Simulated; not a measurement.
# AlGa2: further runs on a relaxed guess, part 2 of 4

This session takes a relaxed cell of AlGa2 and sets out to compute bands, density of states and charges, tighten the relaxation, test it by its phonons and repeat the electronic structure at other levels of theory.

DFT PBE, scalar-relativistic, plane waves, PAW. The steps go on from the part before.

### 3 Relaxing to 0.001 eV/Å, on the response runs' mesh and smearing

File input.yaml:

```yaml
crystal:
  lattice:
    - [2.9459528056, 0.0, 0.0]
    - [-1.4729764028, 2.551269968, 0.0]
    - [0.0, 0.0, 14.2994880272]
  atoms:
    - { symbol: Al, position: [0.0, 0.0, 0.0] }
    - { symbol: Al, position: [0.0, 0.0, 0.5] }
    - { symbol: Ga, position: [0.3333333333, 0.6666666667, 0.8424185722] }
    - { symbol: Ga, position: [0.3333333333, 0.6666666667, 0.6575814278] }
    - { symbol: Ga, position: [0.6666666667, 0.3333333333, 0.1575814278] }
    - { symbol: Ga, position: [0.6666666667, 0.3333333333, 0.3424185722] }
basis:
  ecutwfc: 420
kpoints:
  mp_grid: { grid: [12, 12, 4] }
hamiltonian:
  xc: pbe
scf:
  occupations: { method: fermi_dirac, width: 0.15 }
output:
  forces: true
  stress: true
  eigenvalues: true
relax:
  adjacent_minimum: "off"
  f_tol: 0.001
  max_steps: 60
  cell: { stress_tol: 0.01 }
```

Launch:

```
$ dft run input.yaml --threads 1 --pin off --max-ram 2560MiB --backend cpu --events-out ev --progress --plain --runs-dir out
```

The log of the run:

```text
Warning: RAYON_NUM_THREADS=1 ignored (pool sized by the plan → 1); use --threads N
band count auto-derived: 36 (N_el = 58.0; filled up to band 29; 35 by the electrons, moments and atoms)
Engine: dft, x86_64-unknown-linux-gnu
Pseudopotentials: kind: paw
Pseudopotential: Al, paw, valence charge 3, recommended cutoff 420 eV (normal), Al.paw
Pseudopotential: Ga, paw, valence charge 13, recommended cutoff 420 eV (normal), Ga.paw
Functional definition: PBE
  parameter kappa = 0.804
  parameter beta = 0.06672455060314922
  exchange = pbe_x(kappa = kappa, mu = beta*pi^2/3)
  correlation = pbe_c(beta = beta)
Crystal: 6 atoms, lattice volume = 107.474 Å³
Basis set: ecut = 420 eV, 2051 PW (Γ), exchange–correlation on 40×40×192 points (8 copies of the dense FFT grid, shifted against one another)
Bands: 36, of which v1, the nominal top of the filled ones, is band 29 counted from 1 (28 counted from 0)
Symmetry: 24 space group operations
Space group: P63/mmc (ITA 194), of the structure as read, at distance tolerance 4.8e-5 Å
k-points: 57 of 576
Non-local potential: Al, projectors of the file, l = 0: 2, l = 1: 2, l = 2: 1
Non-local potential: Ga, projectors of the file, l = 0: 2, l = 1: 2, l = 2: 3, l = 3: 1
PAW form: soft (Blöchl's): semilocal exchange-correlation on the pseudo side does not see the compensation charge
PAW one-centre angular grid: Al, 110 points (default); XC on 64 Gauss nodes
PAW one-centre angular grid: Ga, 590 points (default); XC on 64 Gauss nodes
Initial density: superposition of atomic densities (neutral atoms: chi_scale 0, normalization atom), corrected by the library's trained network
Initial wavefunctions: pseudopotential atomic-orbital guess
Functional: x = pbe(κ = 0.804, μ = 0.2195149727645171), c = pbe(β = 0.06672455060314922)
SCF iter   1: F=—  HF=-16207.093153 eV  |F-HF|=—  |Δ(HF+E_count)|=         —  Δρ=2.21e-3  dr2=6.77e-3  ethr=1.77e-3  ⟨swp⟩=6.4  Hψ=8349  notcnv=0  defer=2
preconditioner: auto → Kerker (q_TF=auto, 2.462 Å⁻¹)  [metal: Δε(μ)=0.029 eV  Ē_g=14.863 eV  σ=0.150 eV  W_gap=0.05  n_scr=10 (ndim 8)  ℏωp=27.3 eV  f_vac=0.000  D(μ)=1.88/eV (n_scr^D=8)]
SCF iter   2: F=—  HF=-16207.089584 eV  |F-HF|=—  |Δ(HF+E_count)|=   3.57e-3  Δρ=1.24e-3  dr2=2.76e-3  ethr=1.17e-5  ⟨swp⟩=2.0  Hψ=3680  notcnv=0  defer=2
SCF iter   3: F=—  HF=-16207.088917 eV  |F-HF|=—  |Δ(HF+E_count)|=   6.68e-4  Δρ=7.15e-4  dr2=9.68e-4  ethr=4.77e-6  ⟨swp⟩=2.0  Hψ=3209  notcnv=0  defer=2
SCF iter   4: F=—  HF=-16207.088662 eV  |F-HF|=—  |Δ(HF+E_count)|=   2.54e-4  Δρ=2.27e-4  dr2=5.35e-5  ethr=1.67e-6  ⟨swp⟩=3.0  Hψ=3916  notcnv=0  defer=2
SCF iter   5: F=—  HF=-16207.088552 eV  |F-HF|=—  |Δ(HF+E_count)|=   1.10e-4  Δρ=5.77e-5  dr2=5.62e-6  ethr=9.23e-8  ⟨swp⟩=2.0  Hψ=3597  notcnv=0  defer=2
SCF iter   6: F=—  HF=-16207.088551 eV  |F-HF|=—  |Δ(HF+E_count)|=   1.15e-6  Δρ=1.53e-5  dr2=5.58e-7  ethr=9.69e-9  ⟨swp⟩=2.3  Hψ=2982  notcnv=0  defer=2
SCF iter   7: F=-16207.088551 eV  HF=-16207.088551 eV  |F-HF|=1.19e-7  |Δ(HF+E_count)|=   6.24e-8  Δρ=9.24e-6  dr2=8.46e-8  ethr=1.72e-10  ⟨swp⟩=6.2  Hψ=8671  notcnv=0
SCF 1 converged in 7 iterations: F = -16207.088551 eV  dr2 = 8.46e-8
relax step   1: F+E_penalty+E_count = -16207.08855054 eV  Δ(F+E_penalty+E_count) = +0.000e0 eV  max|allowed force component| = 1.177e-2 eV/Å  Δτ_max = 0.0000 Å  P = +0.207 GPa  Ω = 107.474 Å³  (7 SCF iters, dr2 threshold 1.00e-7 eV, accepted)
Crystal: 6 atoms, lattice volume = 107.848 Å³
Basis set: ecut = 420 eV, 2063 PW (Γ), exchange–correlation on 40×40×192 points (8 copies of the dense FFT grid, shifted against one another)
Initial density: handed on by an earlier stage of this run
Initial wavefunctions: those handed on with the density
iter 1 solved again at ethr=3.51e-7 eV; its pass at ethr=3.10e-3 eV (dr2=2.04e-4 eV) is discarded
SCF iter   1: F=—  HF=-16207.089071 eV  |F-HF|=—  |Δ(HF+E_count)|=         —  Δρ=2.73e-4  dr2=2.15e-4  ethr=3.51e-7  ⟨swp⟩=2.0  Hψ=9847  notcnv=0
preconditioner: auto → Kerker (q_TF=auto, 2.460 Å⁻¹)  [metal: Δε(μ)=0.069 eV  Ē_g=14.841 eV  σ=0.150 eV  W_gap=0.11  n_scr=10 (ndim 8)  ℏωp=27.2 eV  f_vac=0.000  D(μ)=1.91/eV (n_scr^D=8)]
SCF iter   2: F=—  HF=-16207.088960 eV  |F-HF|=—  |Δ(HF+E_count)|=   1.10e-4  Δρ=1.66e-4  dr2=8.49e-5  ethr=3.51e-7  ⟨swp⟩=1.1  Hψ=2061  notcnv=0
SCF iter   3: F=—  HF=-16207.088949 eV  |F-HF|=—  |Δ(HF+E_count)|=   1.08e-5  Δρ=7.52e-5  dr2=7.62e-6  ethr=1.46e-7  ⟨swp⟩=2.5  Hψ=3694  notcnv=0
SCF iter   4: F=—  HF=-16207.088944 eV  |F-HF|=—  |Δ(HF+E_count)|=   4.99e-6  Δρ=2.08e-5  dr2=5.61e-7  ethr=1.31e-8  ⟨swp⟩=2.0  Hψ=3684  notcnv=0
SCF iter   5: F=-16207.088944 eV  HF=-16207.088944 eV  |F-HF|=3.43e-8  |Δ(HF+E_count)|=   1.59e-7  Δρ=5.43e-6  dr2=5.22e-8  ethr=7.44e-10  ⟨swp⟩=5.6  Hψ=7759  notcnv=0
SCF 2 converged in 5 iterations: F = -16207.088944 eV  dr2 = 5.22e-8
relax step   2: F+E_penalty+E_count = -16207.08894415 eV  Δ(F+E_penalty+E_count) = -3.936e-4 eV  max|allowed force component| = 4.675e-3 eV/Å  Δτ_max = 0.0022 Å  P = -0.011 GPa  Ω = 107.848 Å³  energy of the carried Pulay correction = -1.293e-4 eV  (5 SCF iters, dr2 threshold 4.31e-7 eV, accepted)
Crystal: 6 atoms, lattice volume = 107.845 Å³
iter 1 solved again at ethr=3.60e-8 eV; its pass at ethr=3.10e-3 eV (dr2=2.09e-5 eV) is discarded
SCF iter   1: F=—  HF=-16207.089189 eV  |F-HF|=—  |Δ(HF+E_count)|=         —  Δρ=1.38e-4  dr2=2.58e-5  ethr=3.60e-8  ⟨swp⟩=2.1  Hψ=9888  notcnv=0
preconditioner: auto → Kerker (q_TF=auto, 2.460 Å⁻¹)  [metal: Δε(μ)=0.111 eV  Ē_g=14.840 eV  σ=0.150 eV  W_gap=0.18  n_scr=10 (ndim 8)  ℏωp=27.2 eV  f_vac=0.000  D(μ)=1.93/eV (n_scr^D=8)]
SCF iter   2: F=—  HF=-16207.089099 eV  |F-HF|=—  |Δ(HF+E_count)|=   8.97e-5  Δρ=9.18e-5  dr2=1.19e-5  ethr=3.60e-8  ⟨swp⟩=1.0  Hψ=2052  notcnv=0
SCF iter   3: F=—  HF=-16207.089096 eV  |F-HF|=—  |Δ(HF+E_count)|=   3.16e-6  Δρ=1.45e-5  dr2=1.68e-7  ethr=2.05e-8  ⟨swp⟩=2.1  Hψ=2980  notcnv=0
SCF iter   4: F=—  HF=-16207.089096 eV  |F-HF|=—  |Δ(HF+E_count)|=   1.78e-7  Δρ=5.71e-6  dr2=4.17e-8  ethr=6.73e-11  ⟨swp⟩=5.2  Hψ=8250  notcnv=0
SCF iter   5: F=-16207.089096 eV  HF=-16207.089096 eV  |F-HF|=5.46e-9  |Δ(HF+E_count)|=   1.70e-9  Δρ=1.73e-6  dr2=8.66e-9  ethr=6.73e-11  ⟨swp⟩=4.0  Hψ=6373  notcnv=0
SCF 3 converged in 5 iterations: F = -16207.089096 eV  dr2 = 8.66e-9
relax step   3: F+E_penalty+E_count = -16207.08909552 eV  Δ(F+E_penalty+E_count) = -1.514e-4 eV  max|allowed force component| = 1.826e-3 eV/Å  Δτ_max = 0.0003 Å  P = -0.018 GPa  Ω = 107.845 Å³  energy of the carried Pulay correction = -1.282e-4 eV  (5 SCF iters, dr2 threshold 3.90e-8 eV, accepted)
Crystal: 6 atoms, lattice volume = 107.798 Å³
Basis set: ecut = 420 eV, 2065 PW (Γ), exchange–correlation on 40×40×192 points (8 copies of the dense FFT grid, shifted against one another)
iter 1 solved again at ethr=8.43e-9 eV; its pass at ethr=3.10e-3 eV (dr2=4.89e-6 eV) is discarded
SCF iter   1: F=—  HF=-16207.089218 eV  |F-HF|=—  |Δ(HF+E_count)|=         —  Δρ=6.36e-5  dr2=5.75e-6  ethr=8.43e-9  ⟨swp⟩=2.1  Hψ=9915  notcnv=0
preconditioner: auto → Kerker (q_TF=auto, 2.461 Å⁻¹)  [metal: Δε(μ)=0.132 eV  Ē_g=14.843 eV  σ=0.150 eV  W_gap=0.22  n_scr=10 (ndim 8)  ℏωp=27.2 eV  f_vac=0.000  D(μ)=1.93/eV (n_scr^D=8)]
SCF iter   2: F=—  HF=-16207.089131 eV  |F-HF|=—  |Δ(HF+E_count)|=   8.69e-5  Δρ=4.23e-5  dr2=2.52e-6  ethr=8.43e-9  ⟨swp⟩=1.1  Hψ=2072  notcnv=0
SCF iter   3: F=—  HF=-16207.089130 eV  |F-HF|=—  |Δ(HF+E_count)|=   6.92e-7  Δρ=6.98e-6  dr2=4.23e-8  ethr=4.35e-9  ⟨swp⟩=2.2  Hψ=3067  notcnv=0
SCF iter   4: F=—  HF=-16207.089130 eV  |F-HF|=—  |Δ(HF+E_count)|=   2.87e-8  Δρ=2.80e-6  dr2=8.28e-9  ethr=6.77e-12  ⟨swp⟩=5.2  Hψ=8731  notcnv=0
SCF iter   5: F=-16207.089130 eV  HF=-16207.089130 eV  |F-HF|=1.47e-9  |Δ(HF+E_count)|=   3.42e-9  Δρ=1.08e-6  dr2=1.97e-9  ethr=6.77e-12  ⟨swp⟩=4.0  Hψ=7275  notcnv=0
SCF 4 converged in 5 iterations: F = -16207.089130 eV  dr2 = 1.97e-9
relax step   4: F+E_penalty+E_count = -16207.08913033 eV  Δ(F+E_penalty+E_count) = -3.481e-5 eV  max|allowed force component| = 7.502e-4 eV/Å  Δτ_max = 0.0002 Å  P = +0.002 GPa  Ω = 107.798 Å³  energy of the carried Pulay correction = -1.119e-4 eV  (5 SCF iters, dr2 threshold 3.93e-9 eV, accepted)
Basis set: ecut = 420 eV, 2065 PW (Γ), exchange–correlation on 40×40×200 points (8 copies of the dense FFT grid, shifted against one another)
Initial wavefunctions: pseudopotential atomic-orbital guess (no wavefunctions were taken with the density)
iter 1 solved again at ethr=7.42e-7 eV; its pass at ethr=3.10e-3 eV (dr2=4.30e-4 eV) is discarded
SCF iter   1: F=—  HF=-16207.089099 eV  |F-HF|=—  |Δ(HF+E_count)|=         —  Δρ=1.89e-4  dr2=8.02e-7  ethr=7.42e-7  ⟨swp⟩=2.1  Hψ=12533  notcnv=0
eigensolver tolerance schedule: the retry pair's looser diagonalisation over-reported the residual by 535.91 of it (diagonalisation noise at 0.15 of the residual, at the tolerance the schedule requests for it); recorded, not acted on — ethr = c·dr2/N_el stays at c = 1.0e-1
SCF iter   2: F=—  HF=-16207.089196 eV  |F-HF|=—  |Δ(HF+E_count)|=   9.74e-5  Δρ=9.61e-5  dr2=2.14e-7  ethr=1.38e-9  ⟨swp⟩=2.4  Hψ=3367  notcnv=0
SCF iter   3: F=—  HF=-16207.089240 eV  |F-HF|=—  |Δ(HF+E_count)|=   4.43e-5  Δρ=2.49e-6  dr2=2.04e-9  ethr=3.69e-10  ⟨swp⟩=1.0  Hψ=2052  notcnv=0
SCF iter   4: F=—  HF=-16207.089240 eV  |F-HF|=—  |Δ(HF+E_count)|=   7.65e-9  Δρ=6.08e-7  dr2=3.02e-10  ethr=3.52e-12  ⟨swp⟩=2.0  Hψ=3727  notcnv=0
SCF iter   5: F=—  HF=-16207.089240 eV  |F-HF|=—  |Δ(HF+E_count)|=  3.47e-10  Δρ=1.94e-7  dr2=7.51e-11  ethr=1.00e-12  ⟨swp⟩=2.0  Hψ=3192  notcnv=0
SCF iter   6: F=—  HF=-16207.089240 eV  |F-HF|=—  |Δ(HF+E_count)|=  3.27e-11  Δρ=6.25e-8  dr2=6.30e-12  ethr=1.00e-12  ⟨swp⟩=1.0  Hψ=2052  notcnv=0
SCF iter   7: F=-16207.089240 eV  HF=-16207.089240 eV  |F-HF|=3.64e-12  |Δ(HF+E_count)|=    0.00e0  Δρ=1.73e-8  dr2=5.50e-13  ethr=1.00e-12  ⟨swp⟩=5.0  Hψ=7733  notcnv=0
SCF 5 converged in 7 iterations: F = -16207.089240 eV  dr2 = 5.50e-13
relax step   5: F+E_penalty+E_count = -16207.08924043 eV  Δ(F+E_penalty+E_count) = -1.101e-4 eV  max|allowed force component| = 7.640e-4 eV/Å  Δτ_max = 0.0000 Å  P = +0.002 GPa  Ω = 107.798 Å³  stress off target by 2.67e-3 GPa  SCF on the basis re-selected at this cell (its energy is not comparable with the rows above)  (7 SCF iters)
basis re-selected at this cell: Δ(F+E_penalty+E_count) = -1.101e-4 eV, ΔP = +0.000 GPa vs the last step (what re-selecting the basis moved, of the pressure what is left beyond the Pulay correction that the steps carried, after the strain that the cell walked since its last selection, with what the two solves' SCF thresholds leave and, on support functions, any second-order correction that the steps lacked; it is no measure of the basis error at this ecutwfc). The dense FFT grid was sized anew with the basis: this SCF ran on 20×20×100 points, the steps before it on 20×20×96, so part of this shift can come from that change (see relax.cell in the input reference). This SCF's stress stands 2.67e-3 GPa from its target on what of the cell is left free (relax.cell.stress_tol is 1.00e-2 GPa) and its largest allowed force component is 7.64e-4 eV/Å (relax.f_tol is 1.00e-3 eV/Å): within both
SCF converged after 7 iterations
Free energy (F): -16207.089240 eV
Harris-Foulkes:  -16207.089240 eV  (|F-HF|=3.64e-12)
Internal energy: -16206.940219 eV  (E = F + TS)
E sigma→0 (E₀):  -16207.014730 eV
Entropy (-TS):   -0.149022 eV (-24.837 meV/atom)
Fermi energy:    9.204433 eV
--- Per-component energies (eV) ---
  E_band       = -137.814779
  E_kinetic    = 504.571845
  E_local      = -8464.812517  (includes V_loc(G=0)·N_el)
  E_nonlocal   = 1710.318320
  E_hartree    = 4017.714424
  E_xc         = -356.867198
  E_vxc        = -290.572137  (∫ρ·V_xc dr)
  E_paw        = -8878.378541  (= ΣΔE_a)
  E_vpaw       = -1632.748655  (= ΣTr[D̂ρ^β])
  E_aug_tail   = -0.000474  (compensation charges beyond the density's cutoff)
  E_ewald      = -4739.486077
  E_smearing   = -0.149022  (= −TS)
  E_closure    = -0.000000  (closes the sum)
  Σ components = -16207.089240   (vs F -16207.089240, Δ=0.00e0)
--- Forces (eV/Å), atoms counted from 1 ---
  atom   1  Al    -0.00000000     0.00000000     0.00000000
  atom   2  Al    -0.00000000     0.00000000    -0.00000000
  atom   3  Ga     0.00000000     0.00000000     0.00076397
  atom   4  Ga     0.00000000     0.00000000    -0.00076397
  atom   5  Ga     0.00000000    -0.00000000    -0.00076397
  atom   6  Ga     0.00000000    -0.00000000     0.00076397
  max |Σ_I F_I| component: 5.55e-17 eV/Å
--- Stress (GPa, compression-positive) ---
        0.002668       0.000000       0.000000
        0.000000       0.002668       0.000000
        0.000000       0.000000       0.001988
  P = ⅓ Tr σ = 0.0024 GPa (0.024 kbar)
--- Band table (eV; the first three rows and the last of 57) ---
  k-point 0: bands = ["-5.8115", "-5.8033", "-5.6596", "-5.6596", "-5.6596", "-5.6596", "-5.6437", "-5.6437", "-5.6437", "-5.6437", "-5.6130", "-5.6072", "-5.5439", "-5.5439", "-5.5434", "-5.5434", "-5.4565", "-5.4565", "-5.4561", "-5.4561", "-1.9392", "-1.3294", "-1.1046", "0.4857", "1.6885", "4.6509", "5.0934", "9.7402", "10.1506", "15.5503", "17.0181", "19.0687", "19.0687", "19.2530", "19.2530", "19.7666"]
  k-point 1: bands = ["-5.8103", "-5.8046", "-5.6596", "-5.6596", "-5.6596", "-5.6596", "-5.6437", "-5.6437", "-5.6437", "-5.6437", "-5.6122", "-5.6081", "-5.5439", "-5.5439", "-5.5435", "-5.5435", "-5.4565", "-5.4565", "-5.4561", "-5.4561", "-1.8951", "-1.5474", "-0.8003", "0.1756", "2.0913", "3.8054", "6.0322", "8.5443", "11.4192", "14.4660", "18.1392", "19.0916", "19.0916", "19.2207", "19.2207", "19.7775"]
  k-point 2: bands = ["-5.8075", "-5.8075", "-5.6596", "-5.6596", "-5.6596", "-5.6596", "-5.6437", "-5.6437", "-5.6437", "-5.6437", "-5.6101", "-5.6101", "-5.5437", "-5.5437", "-5.5437", "-5.5437", "-5.4563", "-5.4563", "-5.4563", "-5.4563", "-1.7632", "-1.7632", "-0.3330", "-0.3330", "2.8778", "2.8778", "7.2455", "7.2455", "12.9310", "12.9310", "19.1516", "19.1516", "19.1516", "19.1516", "19.7594", "19.7594"]
  k-point 56: bands = ["-5.6723", "-5.6723", "-5.6695", "-5.6695", "-5.6683", "-5.6683", "-5.5905", "-5.5905", "-5.5881", "-5.5881", "-5.5828", "-5.5828", "-5.5726", "-5.5726", "-5.5396", "-5.5396", "-5.5354", "-5.5354", "-5.4043", "-5.4043", "5.1435", "5.1435", "5.9396", "5.9396", "6.4555", "6.4555", "7.4155", "7.4155", "7.6800", "7.6800", "7.8554", "7.8554", "9.8230", "9.8230", "10.7692", "10.7692"]
--- Relaxed structure (4 steps of the walk, 4 accepted, 1 SCFs on fresh bases) ---
  F+E_penalty+E_count = -16207.08924043 eV   max|allowed force component| = 7.640e-4 eV/Å   (the final SCF, on the basis selected at the relaxed cell)
  cell:  # Å, volume = 107.7976 Å³
    - [2.9429561644777023, 0.0, 0.0]
    - [-1.4714780822388511, 2.5486748006617055, 0.0]
    - [0.0, 0.0, 14.3717874483924]
  atoms:
    - { symbol: Al, position: [-1.1631549830863984e-33, 4.267229312358566e-34, -3.1592103461535915e-22] }
    - { symbol: Al, position: [-1.149956498110503e-33, 4.204321754928218e-34, 0.5] }
    - { symbol: Ga, position: [0.3333333333333333, 0.6666666666666666, 0.8422244929724053] }
    - { symbol: Ga, position: [0.3333333333333333, 0.6666666666666666, 0.6577755070275947] }
    - { symbol: Ga, position: [0.6666666666666666, 0.3333333333333333, 0.15777550702759466] }
    - { symbol: Ga, position: [0.6666666666666666, 0.3333333333333333, 0.34222449297240537] }
```

Run time: 75 s. Hardware: 1 thread of AMD EPYC 7R43 (Zen 3), shared host; peak memory 0.53 GiB.

Step by step:

```
step  energy from step 1 (eV/cell)  largest force component (eV/Å)  pressure (GPa)  volume (Å³)
   1                        0.0000                          0.0118            0.21       107.47
   2                       -0.0004                          0.0047           -0.01       107.85
   3                       -0.0005                          0.0018           -0.02       107.84
   4                       -0.0006                          0.0008            0.00       107.80
   5                       -0.0007                          0.0008            0.00       107.80
```

Step 1 is the start. Step 5 repeats the geometry before it on a plane-wave basis chosen anew for that cell, so its energy need not be comparable with the rows above.

|  | before | after | change |
| --- | --- | --- | --- |
| a (Å) | 2.946 | 2.943 | -0.1 % |
| b (Å) | 2.946 | 2.943 | -0.1 % |
| c (Å) | 14.299 | 14.372 | +0.5 % |
| volume (Å³/atom) | 17.91 | 17.97 | +0.3 % |
| shortest distance (Å) | 2.643 | 2.651 | +0.3 % |
| space group (0.01 Å) | P6_3/mmc | P6_3/mmc | same |

The run keeps the 24 symmetry operations of the start, so it could not have lowered the symmetry.

### 4 A run with other settings

File input.yaml:

```yaml
crystal:
  lattice:
    - [2.9429561645, 0.0, 0.0]
    - [-1.4714780822, 2.5486748007, 0.0]
    - [0.0, 0.0, 14.3717874484]
  atoms:
    - { symbol: Al, position: [0.0, 0.0, 0.0] }
    - { symbol: Al, position: [0.0, 0.0, 0.5] }
    - { symbol: Ga, position: [0.3333333333, 0.6666666667, 0.842224493] }
    - { symbol: Ga, position: [0.3333333333, 0.6666666667, 0.657775507] }
    - { symbol: Ga, position: [0.6666666667, 0.3333333333, 0.157775507] }
    - { symbol: Ga, position: [0.6666666667, 0.3333333333, 0.342224493] }
basis:
  ecutwfc: 420
kpoints:
  mp_grid: { grid: [12, 12, 4] }
hamiltonian:
  xc: pbe
scf:
  max_iter: 75
output:
  forces: true
  eigenvalues: true
  stress: true
```

Launch:

```
$ dft run input.yaml --threads 1 --pin off --max-ram 2560MiB --backend cpu --events-out ev --progress --plain --runs-dir out
```

The log of the run:

```text
Error: YAML parse error: `scf.occupations.method` is required: fixed only where the cell keeps a band gap throughout the run, explicit beside scf.occupations.values (under evaluate: without them), else a smearing such as fermi_dirac (scf.occupations.width is optional; its entry in the input reference gives the default)
```

It took 0.05 s on 1 thread of AMD EPYC 7R43 (Zen 3), shared host; peak memory 0.027 GiB.

### 5 Reading the log

The program refused the input before any cycle. It says: «`scf.occupations.method` is required: fixed only where the cell keeps a band gap throughout the run, explicit beside scf.occupations.values (under evaluate: without them) ...»

In the input, scf.occupations.method is missing; scf.occupations.width is missing. The input leaves out something that has no default.

Remedy: set scf.occupations.method to fermi_dirac and scf.occupations.width to 0.15.

(Continued in part 3 of 4.)
